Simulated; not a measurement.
# ZnSeO3: a closer look at a trial structure, part 2 of 3

This session takes a relaxed cell of ZnSeO3 and sets out to compute bands, density of states and charges, tighten the relaxation and test it by its phonons.

DFT PBE, scalar-relativistic, plane waves, PAW. Earlier steps stand in the parts before.

## (3) Tight relaxation for the response runs, on the response runs' mesh and smearing

Contents of input.yaml:

```yaml
crystal:
  lattice:
    - [2.9752767199, -2.7367912443, 0.0263990928]
    - [2.9752767199, 2.7367912443, 0.0263990928]
    - [-1.2240237603, 0.0, 4.7799499176]
  atoms:
    - { symbol: Zn, position: [0.6301406783, 0.6301406783, 0.7574833183] }
    - { symbol: Se, position: [0.949756796, 0.949756796, 0.3990496597] }
    - { symbol: O, position: [0.6653430193, 0.1225602423, 0.6214887616] }
    - { symbol: O, position: [0.6848294141, 0.6848294141, 0.1641985688] }
    - { symbol: O, position: [0.1225602423, 0.6653430193, 0.6214887616] }
basis:
  ecutwfc: 420
kpoints:
  mp_grid: { grid: [6, 6, 6] }
hamiltonian:
  xc: pbe
scf:
  occupations: { method: fixed }
output:
  forces: true
  stress: true
  eigenvalues: true
relax:
  adjacent_minimum: "off"
  f_tol: 0.001
  max_steps: 60
  cell: { stress_tol: 0.01 }
```

Launch:

```bash
dft run input.yaml --threads 1 --pin off --max-ram 2560MiB --backend cpu --events-out ev --progress --plain --runs-dir out
```

Standard output:

```text
Warning: RAYON_NUM_THREADS=1 ignored (pool sized by the plan → 1); use --threads N
Engine: dft, x86_64-unknown-linux-gnu
Pseudopotentials: kind: paw
Pseudopotential: Zn, paw, valence charge 12, recommended cutoff 420 eV (normal), Zn.paw
Pseudopotential: Se, paw, valence charge 16, recommended cutoff 420 eV (normal), Se.paw
Pseudopotential: O, paw, valence charge 6, recommended cutoff 420 eV (normal), O.paw
Functional definition: PBE
  parameter kappa = 0.804
  parameter beta = 0.06672455060314922
  exchange = pbe_x(kappa = kappa, mu = beta*pi^2/3)
  correlation = pbe_c(beta = beta)
Crystal: 5 atoms, lattice volume = 78.020 Å³
Basis set: ecut = 420 eV, 1529 PW (Γ), exchange–correlation on 60×60×72 points (8 copies of the dense FFT grid, shifted against one another)
Bands: 28, of which v1, the nominal top of the filled ones, is band 23 counted from 1 (22 counted from 0)
Symmetry: 2 space group operations
Space group: Cm (ITA 8), of the structure as read, at distance tolerance 4.3e-5 Å
k-points: 68 of 216 (time reversal used)
Non-local potential: Zn, projectors of the file, l = 0: 2, l = 1: 2, l = 2: 3, l = 3: 1
Non-local potential: Se, projectors of the file, l = 0: 2, l = 1: 2, l = 2: 3, l = 3: 1
Non-local potential: O, projectors of the file, l = 0: 2, l = 1: 2, l = 2: 1
PAW form: soft (Blöchl's): semilocal exchange-correlation on the pseudo side does not see the compensation charge
PAW one-centre angular grid: Zn, 590 points (default); XC on 64 Gauss nodes
PAW one-centre angular grid: Se, 590 points (default); XC on 64 Gauss nodes
PAW one-centre angular grid: O, 110 points (default); XC on 64 Gauss nodes
Initial density: superposition of atomic densities (neutral atoms: chi_scale 0, normalization atom), corrected by the library's trained network
Initial wavefunctions: pseudopotential atomic-orbital guess
Functional: x = pbe(κ = 0.804, μ = 0.2195149727645171), c = pbe(β = 0.06672455060314922)
SCF iter   1: F=—  HF=-10488.218634 eV  |F-HF|=—  |Δ(HF+E_count)|=         —  Δρ=2.68e-3  dr2=4.51e-3  ethr=1.77e-3  ⟨swp⟩=4.9  Hψ=7683  notcnv=0  defer=198
preconditioner: auto → Resta (q_TF=auto, 2.498 Å⁻¹)  ε∞=5.0  [insulator: Δε(μ)=3.625 eV  Ē_g=12.580 eV  n_scr=20 (ndim 8)  ℏωp=25.2 eV  f_vac=0.211  ε∞_Penn≈5.0]
SCF iter   2: F=—  HF=-10488.219363 eV  |F-HF|=—  |Δ(HF+E_count)|=   7.30e-4  Δρ=1.49e-3  dr2=8.99e-4  ethr=9.80e-6  ⟨swp⟩=2.5  Hψ=4110  notcnv=0  defer=204
SCF iter   3: F=—  HF=-10488.219744 eV  |F-HF|=—  |Δ(HF+E_count)|=   3.81e-4  Δρ=6.99e-4  dr2=3.29e-4  ethr=1.95e-6  ⟨swp⟩=2.4  Hψ=3024  notcnv=0  defer=204
SCF iter   4: F=—  HF=-10488.219944 eV  |F-HF|=—  |Δ(HF+E_count)|=   2.00e-4  Δρ=1.67e-4  dr2=2.11e-5  ethr=7.15e-7  ⟨swp⟩=2.0  Hψ=2957  notcnv=0  defer=204
SCF iter   5: F=—  HF=-10488.219915 eV  |F-HF|=—  |Δ(HF+E_count)|=   2.90e-5  Δρ=7.67e-5  dr2=6.77e-6  ethr=4.58e-8  ⟨swp⟩=2.0  Hψ=3360  notcnv=0  defer=69
SCF iter   6: F=—  HF=-10488.219919 eV  |F-HF|=—  |Δ(HF+E_count)|=   4.53e-6  Δρ=3.20e-5  dr2=7.50e-7  ethr=1.47e-8  ⟨swp⟩=2.0  Hψ=2846  notcnv=0  defer=69
SCF iter   7: F=—  HF=-10488.219920 eV  |F-HF|=—  |Δ(HF+E_count)|=   3.94e-7  Δρ=1.95e-5  dr2=2.48e-7  ethr=1.63e-9  ⟨swp⟩=2.0  Hψ=3400  notcnv=0  defer=69
SCF iter   8: F=-10488.219920 eV  HF=-10488.219920 eV  |F-HF|=2.87e-8  |Δ(HF+E_count)|=   9.55e-8  Δρ=4.54e-6  dr2=1.98e-8  ethr=2.17e-10  ⟨swp⟩=9.2  Hψ=9396  notcnv=0
SCF 1 converged in 8 iterations: F = -10488.219920 eV  dr2 = 1.98e-8
relax step   1: F+E_penalty+E_count = -10488.21991990 eV  Δ(F+E_penalty+E_count) = +0.000e0 eV  max|allowed force component| = 5.475e-3 eV/Å  Δτ_max = 0.0000 Å  P = -0.014 GPa  Ω = 78.020 Å³  (8 SCF iters, dr2 threshold 1.00e-7 eV, accepted)
Crystal: 5 atoms, lattice volume = 78.016 Å³
Initial density: handed on by an earlier stage of this run
Initial wavefunctions: those handed on with the density
iter 1 solved again at ethr=1.02e-8 eV; its pass at ethr=3.10e-3 eV (dr2=4.71e-6 eV) is discarded
SCF iter   1: F=—  HF=-10488.219984 eV  |F-HF|=—  |Δ(HF+E_count)|=         —  Δρ=1.32e-4  dr2=4.70e-6  ethr=1.02e-8  ⟨swp⟩=2.0  Hψ=8091  notcnv=0  defer=68
preconditioner: auto → Resta (q_TF=auto, 2.498 Å⁻¹)  ε∞=5.0  [insulator: Δε(μ)=3.645 eV  Ē_g=12.579 eV  n_scr=20 (ndim 8)  ℏωp=25.2 eV  f_vac=0.211  ε∞_Penn≈5.0]
SCF iter   2: F=—  HF=-10488.219944 eV  |F-HF|=—  |Δ(HF+E_count)|=   4.08e-5  Δρ=6.71e-5  dr2=1.25e-6  ethr=1.02e-8  ⟨swp⟩=2.2  Hψ=2670  notcnv=0  defer=68
SCF iter   3: F=—  HF=-10488.219943 eV  |F-HF|=—  |Δ(HF+E_count)|=   8.16e-8  Δρ=2.70e-5  dr2=5.15e-7  ethr=2.71e-9  ⟨swp⟩=2.0  Hψ=2900  notcnv=0  defer=68
SCF iter   4: F=—  HF=-10488.219943 eV  |F-HF|=—  |Δ(HF+E_count)|=   9.01e-8  Δρ=5.85e-6  dr2=3.10e-8  ethr=1.12e-9  ⟨swp⟩=2.1  Hψ=2745  notcnv=0  defer=68
SCF iter   5: F=—  HF=-10488.219943 eV  |F-HF|=—  |Δ(HF+E_count)|=   1.12e-8  Δρ=3.88e-6  dr2=1.09e-8  ethr=6.75e-11  ⟨swp⟩=2.0  Hψ=2958  notcnv=0  defer=68
SCF iter   6: F=-10488.219943 eV  HF=-10488.219943 eV  |F-HF|=8.31e-10  |Δ(HF+E_count)|=   1.06e-9  Δρ=1.02e-6  dr2=8.05e-10  ethr=1.18e-11  ⟨swp⟩=7.0  Hψ=9050  notcnv=0
SCF 2 converged in 6 iterations: F = -10488.219943 eV  dr2 = 8.05e-10
relax step   2: F+E_penalty+E_count = -10488.21994335 eV  Δ(F+E_penalty+E_count) = -2.346e-5 eV  max|allowed force component| = 2.378e-3 eV/Å  Δτ_max = 0.0006 Å  P = -0.002 GPa  Ω = 78.016 Å³  energy of the carried Pulay correction = +1.338e-5 eV  (6 SCF iters, dr2 threshold 5.42e-9 eV, accepted)
Crystal: 5 atoms, lattice volume = 78.014 Å³
iter 1 solved again at ethr=1.75e-9 eV; its pass at ethr=3.10e-3 eV (dr2=8.07e-7 eV) is discarded
SCF iter   1: F=—  HF=-10488.219991 eV  |F-HF|=—  |Δ(HF+E_count)|=         —  Δρ=5.26e-5  dr2=8.10e-7  ethr=1.75e-9  ⟨swp⟩=2.0  Hψ=8091  notcnv=0  defer=68
SCF iter   2: F=—  HF=-10488.219951 eV  |F-HF|=—  |Δ(HF+E_count)|=   4.00e-5  Δρ=2.62e-5  dr2=1.91e-7  ethr=1.75e-9  ⟨swp⟩=2.0  Hψ=2964  notcnv=0  defer=68
SCF iter   3: F=—  HF=-10488.219951 eV  |F-HF|=—  |Δ(HF+E_count)|=   2.46e-8  Δρ=1.06e-5  dr2=6.50e-8  ethr=4.15e-10  ⟨swp⟩=2.0  Hψ=2896  notcnv=0  defer=68
SCF iter   4: F=—  HF=-10488.219951 eV  |F-HF|=—  |Δ(HF+E_count)|=   9.53e-9  Δρ=2.26e-6  dr2=4.17e-9  ethr=1.41e-10  ⟨swp⟩=2.0  Hψ=2711  notcnv=0  defer=68
SCF iter   5: F=—  HF=-10488.219951 eV  |F-HF|=—  |Δ(HF+E_count)|=   1.31e-9  Δρ=1.25e-6  dr2=1.14e-9  ethr=9.06e-12  ⟨swp⟩=2.0  Hψ=2856  notcnv=0  defer=68
SCF iter   6: F=-10488.219951 eV  HF=-10488.219951 eV  |F-HF|=4.73e-11  |Δ(HF+E_count)|=  1.09e-11  Δρ=3.45e-7  dr2=8.71e-11  ethr=1.00e-12  ⟨swp⟩=6.7  Hψ=8942  notcnv=0
SCF 3 converged in 6 iterations: F = -10488.219951 eV  dr2 = 8.71e-11
relax step   3: F+E_penalty+E_count = -10488.21995074 eV  Δ(F+E_penalty+E_count) = -7.391e-6 eV  max|allowed force component| = 1.171e-3 eV/Å  Δτ_max = 0.0002 Å  P = +0.001 GPa  Ω = 78.014 Å³  energy of the carried Pulay correction = +1.958e-5 eV  (6 SCF iters, dr2 threshold 3.83e-10 eV, accepted)
[... 8 lines left out ...]
relax step   4: F+E_penalty+E_count = -10488.21995652 eV  Δ(F+E_penalty+E_count) = -5.779e-6 eV  max|allowed force component| = 5.582e-4 eV/Å  Δτ_max = 0.0001 Å  P = +0.001 GPa  Ω = 78.013 Å³  energy of the carried Pulay correction = +2.515e-5 eV  (5 SCF iters, dr2 threshold 8.57e-11 eV, accepted)
[... 11 lines left out ...]
relax step   5: F+E_penalty+E_count = -10488.21993347 eV  Δ(F+E_penalty+E_count) = +2.305e-5 eV  max|allowed force component| = 5.428e-4 eV/Å  Δτ_max = 0.0000 Å  P = +0.000 GPa  Ω = 78.013 Å³  stress off target by 2.42e-2 GPa  SCF on the basis re-selected at this cell (its energy is not comparable with the rows above)  (7 SCF iters)
[... 11 lines left out ...]
relax step   6: F+E_penalty+E_count = -10488.21997310 eV  Δ(F+E_penalty+E_count) = -3.962e-5 eV  max|allowed force component| = 2.104e-3 eV/Å  Δτ_max = 0.0005 Å  P = +0.001 GPa  Ω = 77.999 Å³  energy of the carried Pulay correction = +3.520e-5 eV  (6 SCF iters, dr2 threshold 1.46e-9 eV, accepted)
[... 12 lines left out ...]
relax step   7: F+E_penalty+E_count = -10488.21989752 eV  Δ(F+E_penalty+E_count) = +7.558e-5 eV  max|allowed force component| = 6.071e-2 eV/Å  Δτ_max = 0.0019 Å  P = -0.095 GPa  Ω = 78.001 Å³  energy of the carried Pulay correction = +3.055e-5 eV  (8 SCF iters, dr2 threshold 2.77e-10 eV, rejected (line search))
[... 16 lines left out ...]
relax step   8: F+E_penalty+E_count = -10488.21997980 eV  Δ(F+E_penalty+E_count) = -6.700e-6 eV  max|allowed force component| = 7.151e-4 eV/Å  Δτ_max = 0.0002 Å  P = -0.000 GPa  Ω = 77.997 Å³  energy of the carried Pulay correction = +4.134e-5 eV  (12 SCF iters, accepted)
iter 1 solved again at ethr=3.67e-8 eV; its pass at ethr=3.10e-3 eV (dr2=1.69e-5 eV) is discarded
SCF iter   1: F=—  HF=-10488.219954 eV  |F-HF|=—  |Δ(HF+E_count)|=         —  Δρ=5.89e-6  dr2=4.32e-9  ethr=3.67e-8  ⟨swp⟩=3.5  Hψ=13047  notcnv=0  defer=201
SCF iter   2: F=—  HF=-10488.219914 eV  |F-HF|=—  |Δ(HF+E_count)|=   4.01e-5  Δρ=3.54e-6  dr2=2.05e-9  ethr=9.40e-12  ⟨swp⟩=3.0  Hψ=4466  notcnv=0  defer=174
SCF iter   3: F=—  HF=-10488.219914 eV  |F-HF|=—  |Δ(HF+E_count)|=   1.72e-9  Δρ=2.08e-6  dr2=4.69e-10  ethr=4.45e-12  ⟨swp⟩=2.0  Hψ=2699  notcnv=0  defer=174
SCF iter   4: F=—  HF=-10488.219914 eV  |F-HF|=—  |Δ(HF+E_count)|=   1.79e-9  Δρ=5.47e-7  dr2=4.15e-11  ethr=1.02e-12  ⟨swp⟩=2.1  Hψ=2988  notcnv=0  defer=174
SCF iter   5: F=—  HF=-10488.219914 eV  |F-HF|=—  |Δ(HF+E_count)|=  1.36e-10  Δρ=6.77e-8  dr2=2.18e-12  ethr=1.00e-12  ⟨swp⟩=1.0  Hψ=1836  notcnv=0  defer=174
SCF iter   6: F=-10488.219914 eV  HF=-10488.219914 eV  |F-HF|=3.64e-12  |Δ(HF+E_count)|=  3.64e-12  Δρ=2.87e-8  dr2=3.41e-13  ethr=1.00e-12  ⟨swp⟩=10.0  Hψ=10095  notcnv=0
SCF 9 converged in 6 iterations: F = -10488.219914 eV  dr2 = 3.41e-13
relax step   9: F+E_penalty+E_count = -10488.21991377 eV  Δ(F+E_penalty+E_count) = +6.602e-5 eV  max|allowed force component| = 7.486e-4 eV/Å  Δτ_max = 0.0000 Å  P = -0.000 GPa  Ω = 77.997 Å³  stress off target by 3.87e-3 GPa  SCF on the basis re-selected at this cell (its energy is not comparable with the rows above)  (6 SCF iters)
basis re-selected at this cell: Δ(F+E_penalty+E_count) = +6.602e-5 eV, ΔP = +0.000 GPa vs the last step (what re-selecting the basis moved, of the pressure what is left beyond the Pulay correction that the steps carried, after the strain that the cell walked since its last selection, with what the two solves' SCF thresholds leave and, on support functions, any second-order correction that the steps lacked; it is no measure of the basis error at this ecutwfc). This SCF's stress stands 3.87e-3 GPa from its target on what of the cell is left free (relax.cell.stress_tol is 1.00e-2 GPa) and its largest allowed force component is 7.49e-4 eV/Å (relax.f_tol is 1.00e-3 eV/Å): within both
SCF converged after 6 iterations
Free energy (F): -10488.219914 eV
Harris-Foulkes:  -10488.219914 eV  (|F-HF|=3.64e-12)
Internal energy: -10488.219914 eV  (E = F + TS)
E sigma→0 (E₀):  -10488.219914 eV
Fermi energy:    4.013876 eV
--- Per-component energies (eV) ---
  E_band       = -524.264621
  E_kinetic    = 769.912040
  E_local      = -6331.999544  (includes V_loc(G=0)·N_el)
  E_nonlocal   = 177.029967
  E_hartree    = 2796.076572
  E_xc         = -458.547037
  E_vxc        = -427.231986  (∫ρ·V_xc dr)
  E_paw        = -4224.243119  (= ΣΔE_a)
  E_vpaw       = -304.134446  (= ΣTr[D̂ρ^β])
  E_aug_tail   = 0.006217  (compensation charges beyond the density's cutoff)
  E_ewald      = -3216.455009
  E_smearing   = -0.000000  (= −TS)
  E_closure    = -0.000000  (closes the sum)
  Σ components = -10488.219914   (vs F -10488.219914, Δ=0.00e0)
--- Forces (eV/Å), atoms counted from 1 ---
  atom   1  Zn    -0.00074848    -0.00000000    -0.00047498
  atom   2  Se     0.00021237    -0.00000000     0.00047597
  atom   3  O      0.00035919     0.00058418    -0.00003117
  atom   4  O     -0.00018169     0.00000000     0.00006037
  atom   5  O      0.00035919    -0.00058418    -0.00003117
  max |Σ_I F_I| component: 9.76e-7 eV/Å
--- Stress (GPa, compression-positive) ---
        0.001631       0.000000       0.002619
        0.000000      -0.000053       0.000000
        0.002619       0.000000      -0.002629
  P = ⅓ Tr σ = -0.0004 GPa (-0.004 kbar)
--- Band table (eV; the first three rows and the last of 68) ---
  k-point 0: bands = ["-44.8614", "-44.8603", "-44.7581", "-44.7537", "-44.7049", "-16.1669", "-13.3480", "-13.0159", "-6.4136", "-1.6976", "-1.4486", "-1.1783", "-0.6253", "-0.2270", "-0.0267", "0.4610", "0.7712", "1.1487", "1.1540", "3.0807", "3.3196", "3.5189", "3.6808", "7.6594", "8.4037", "8.5766", "10.6166", "12.5857"]
  k-point 1: bands = ["-44.8614", "-44.8603", "-44.7581", "-44.7537", "-44.7049", "-16.1461", "-13.3927", "-13.0154", "-6.3558", "-1.6655", "-1.4527", "-1.2266", "-0.6518", "-0.3011", "-0.1125", "0.5046", "0.7244", "1.2977", "1.3755", "2.9418", "3.1926", "3.3703", "3.6943", "7.7936", "8.5514", "8.6607", "10.7757", "12.6973"]
  k-point 2: bands = ["-44.8614", "-44.8603", "-44.7581", "-44.7537", "-44.7049", "-16.1027", "-13.4829", "-13.0143", "-6.2385", "-1.5981", "-1.4598", "-1.3275", "-0.7041", "-0.4808", "-0.1746", "0.6021", "0.6759", "1.5966", "1.7968", "2.6012", "2.9099", "3.1117", "3.7047", "7.8686", "8.8371", "9.0842", "11.1324", "12.7093"]
  k-point 67: bands = ["-44.8614", "-44.8603", "-44.7577", "-44.7537", "-44.7049", "-15.8030", "-13.2974", "-13.2960", "-6.7953", "-2.4699", "-1.7704", "-1.2739", "-0.6885", "-0.6248", "-0.2829", "-0.1318", "0.2968", "1.7294", "2.6629", "3.0015", "3.2861", "3.8104", "3.9800", "9.0162", "9.0664", "10.4228", "12.2077", "12.6532"]
--- Relaxed structure (7 steps of the walk, 6 accepted, 2 SCFs on fresh bases) ---
  F+E_penalty+E_count = -10488.21991377 eV   max|allowed force component| = 7.486e-4 eV/Å   (the final SCF, on the basis selected at the relaxed cell)
  cell:  # Å, volume = 77.9967 Å³
    - [2.9757318190330877, -2.7358883244758547, 0.026831427573664447]
    - [2.9757318190330877, 2.7358883244758547, 0.026831427573664447]
    - [-1.2235095088984742, -4.10295900661e-32, 4.779171337452228]
  atoms:
    - { symbol: Zn, position: [0.6301504163735021, 0.6301504163735021, 0.7574296550500501] }
    - { symbol: Se, position: [0.9497440926864327, 0.9497440926864327, 0.3990302795410606] }
    - { symbol: O, position: [0.6652425532265599, 0.12266318620531849, 0.6214919140443621] }
    - { symbol: O, position: [0.6848299015081867, 0.6848299015081867, 0.16426530732016542] }
    - { symbol: O, position: [0.12266318620531849, 0.6652425532265599, 0.6214919140443621] }
```

Run time: 4.6 min. Hardware: 1 thread of Intel Xeon at 2.50GHz (Skylake/Cascade Lake), shared host; peak memory 0.44 GiB.

Step by step:

```
step  energy from step 1 (eV/cell)  largest force component (eV/Å)  pressure (GPa)  volume (Å³)
   1                        0.0000                          0.0055           -0.01        78.02
   2                        0.0000                          0.0024            0.00        78.02
   3                        0.0000                          0.0012            0.00        78.01
   4                        0.0000                          0.0006            0.00        78.01
   5                        0.0000                          0.0005            0.00        78.01
   6                       -0.0001                          0.0021            0.00        78.00
   7                        0.0000                          0.0607           -0.10        78.00
   8                       -0.0001                          0.0007            0.00        78.00
   9                        0.0000                          0.0007            0.00        78.00
```

Step 1 is the start. Steps 5, 9 each repeat the geometry before them on a plane-wave basis chosen anew, so the energy can jump there without any move. Step 7 was tried and not accepted.

Lengths and angles in the start's conventional setting:

|  | before | after | change |
| --- | --- | --- | --- |
| a (Å) | 5.951 | 5.952 | 0.0 % |
| b (Å) | 5.474 | 5.472 | 0.0 % |
| c (Å) | 4.934 | 4.933 | 0.0 % |
| β (°) | 103.85 | 103.84 | 0.0 % |
| volume (Å³/atom) | 15.60 | 15.60 | 0.0 % |
| shortest distance (Å) | 1.719 | 1.719 | 0.0 % |
| space group (0.01 Å) | Cm | Cm | same |

The run keeps the 2 symmetry operations of the start, so it could not have lowered the symmetry.

(Continued in part 3 of 3.)
